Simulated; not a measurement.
# KRuO3 (Pm-3m): test of the smearing width, by script

How much does the smearing width move the energy of KRuO3 (Pm-3m)? Wanted for KRuO3 (Pm-3m): a test of the smearing width.

All numbers are computed with the Python package of the program. Level of theory: DFT PBEsol, plane waves, PAW.

## 1. The system

The structure is cubic, space group Pm-3m (No. 221). The conventional cell has a = 3.939 Å, b = 3.939 Å, c = 3.939 Å, α = 90.00°, β = 90.00°, γ = 90.00°. K (site symmetry m-3m) is surrounded by 12 O at 2.79 Å. Ru (site symmetry m-3m) is surrounded by 6 O at 1.97 Å. O (site symmetry 4/mmm) is surrounded by 2 Ru at 1.97 Å and 4 K at 2.79 Å.

No structure file is read: the coordinates are typed or built in the script.

## 2. The script

The input, kruo3_smear.py:

```python
"""How the energy of KRuO3 depends on the smearing."""

import warnings

import dft
import matplotlib.pyplot as plt
from pymatgen.core import Lattice, Structure
from pymatgen.io.ase import AseAtomsAdaptor

FUNCTIONAL = "pbesol"
TOLERANCE = 1e-10


def main() -> None:
    warnings.simplefilter("ignore", dft.DeckWarning)

    pmg_structure = Structure(
        Lattice([(3.939277, 0.0, 0.0), (0.0, 3.939277, 0.0), (0.0, 0.0, 3.939277)]),
        ["K", "Ru", "O", "O", "O"],
        [
            (0.5, 0.5, 0.5),
            (0.0, 0.0, 0.0),
            (0.0, 0.0, 0.5),
            (0.0, 0.5, 0.0),
            (0.5, 0.0, 0.0),
        ],
    )
    crystal = dft.Crystal.from_ase(AseAtomsAdaptor.get_atoms(pmg_structure))

    job = crystal.calculation()
    job = job.functional(FUNCTIONAL).kpoints(6)
    job = job.scf(tolerance=TOLERANCE)
    job = job.forces()
    job = job.stress()

    rows = []
    for value in [0.5, 0.3, 0.2, 0.1]:
        r = job.occupations("cold", width=value).run(threads=1).report
        rows.append((value, r["free_energy_ev"] / len(r["lattice"]["sites"]), r["n_iterations"], sum(r["stress_gpa"][i][i] for i in range(3)) / 3, max(abs(f) for row in r["forces_ev_ang"] for f in row), r["n_kpoints"]))

    print("  width (eV)   F/atom (eV)    iterations       P (GPa)  max component (eV/A)      k-points")
    for row in rows:
        print(f"{str(row[0]):>12s}  {row[1]:12.5f}  {row[2]:12d}  {row[3]:12.3f}  {row[4]:20.4f}  {row[5]:12d}")

    # the last row is the reference
    for row in rows[:-1]:
        shift = 1000 * (row[1] - rows[-1][1])
        print(f"{row[0]}: {shift:+.2f} meV/atom" + ("  (within 1 meV)" if abs(shift) < 1 else ""))
    plt.figure(figsize=(4.5, 3))
    plt.plot([str(row[0]) for row in rows], [1000 * (row[1] - rows[-1][1]) for row in rows], "o-")
    plt.xlabel("width (eV)")
    plt.ylabel("F - F(last) (meV/atom)")
    plt.tight_layout()
    plt.savefig("smear.png", dpi=100)


if __name__ == "__main__":
    main()
```

## 3. Launch

Command:

```sh
$ python kruo3_smear.py
```

The log of the run:

```text
  width (eV)   F/atom (eV)    iterations       P (GPa)  max component (eV/A)      k-points
         0.5   -1802.70648             9        -9.594                0.0000            20
         0.3   -1802.69197            10        -9.648                0.0000            20
         0.2   -1802.68703            10        -9.693                0.0000            20
         0.1   -1802.68389            11        -9.665                0.0000            20
0.5: -22.59 meV/atom
0.3: -8.08 meV/atom
0.2: -3.15 meV/atom
```

Run time: 16 s. Hardware: 1 thread of Arm Neoverse V1, shared host; peak memory 0.49 GiB.

## 4. The engine's runs

The 4 runs, in the order started:

| run | width (eV) | energy from run 4 (meV/atom) | the same at zero width (meV/atom) | pressure (GPa) | SCF cycles | CPU time (s) |
| --- | --- | --- | --- | --- | --- | --- |
| 1 | 0.5 | -22.59 | -10.27 | -9.59 | 9 | 4.1 |
| 2 | 0.3 | -8.08 | -2.80 | -9.65 | 10 | 2.7 |
| 3 | 0.2 | -3.15 | -1.09 | -9.69 | 10 | 2.7 |
| 4 | 0.1 | 0.00 | 0.00 | -9.66 | 11 | 3.1 |

Energies are free energies F = E - TS of the smeared occupations. 

## 5. Summary of results

```
                              quantity           value
                         runs compared               4
       last run but one, from the last  -3.15 meV/atom
within 5 meV/atom of the last run from             0.2
```

**Reading.** Going from 0.1 to 0.5 eV changes F by -22.6 meV an atom. This scheme is built to cancel the term in the square of the width, but that needs a smooth density of states and a fine mesh, and here a sizeable shift remains. The pressure moves from -9.66 to -9.59 GPa. Caveats:
- The cell holds an odd number of electrons and is run without spin, so a magnetic state may lie lower.
- The mesh is modest for a metal, so energies can be off by several to tens of meV an atom and pressures by half a GPa or more; differences at equal mesh fare better.
- The free energy holds a sizeable smearing term, which stands for no physical temperature.
- Forces vanish by symmetry here and test nothing.
- The narrowest width needs the finest mesh, so the last row is no converged reference.
- Pressure is positive in compression.
- At these settings the cell as given stands under about -10 GPa, so it isn't at this functional's equilibrium volume.
- This cell is a computed structure, which may not be the phase found in nature.
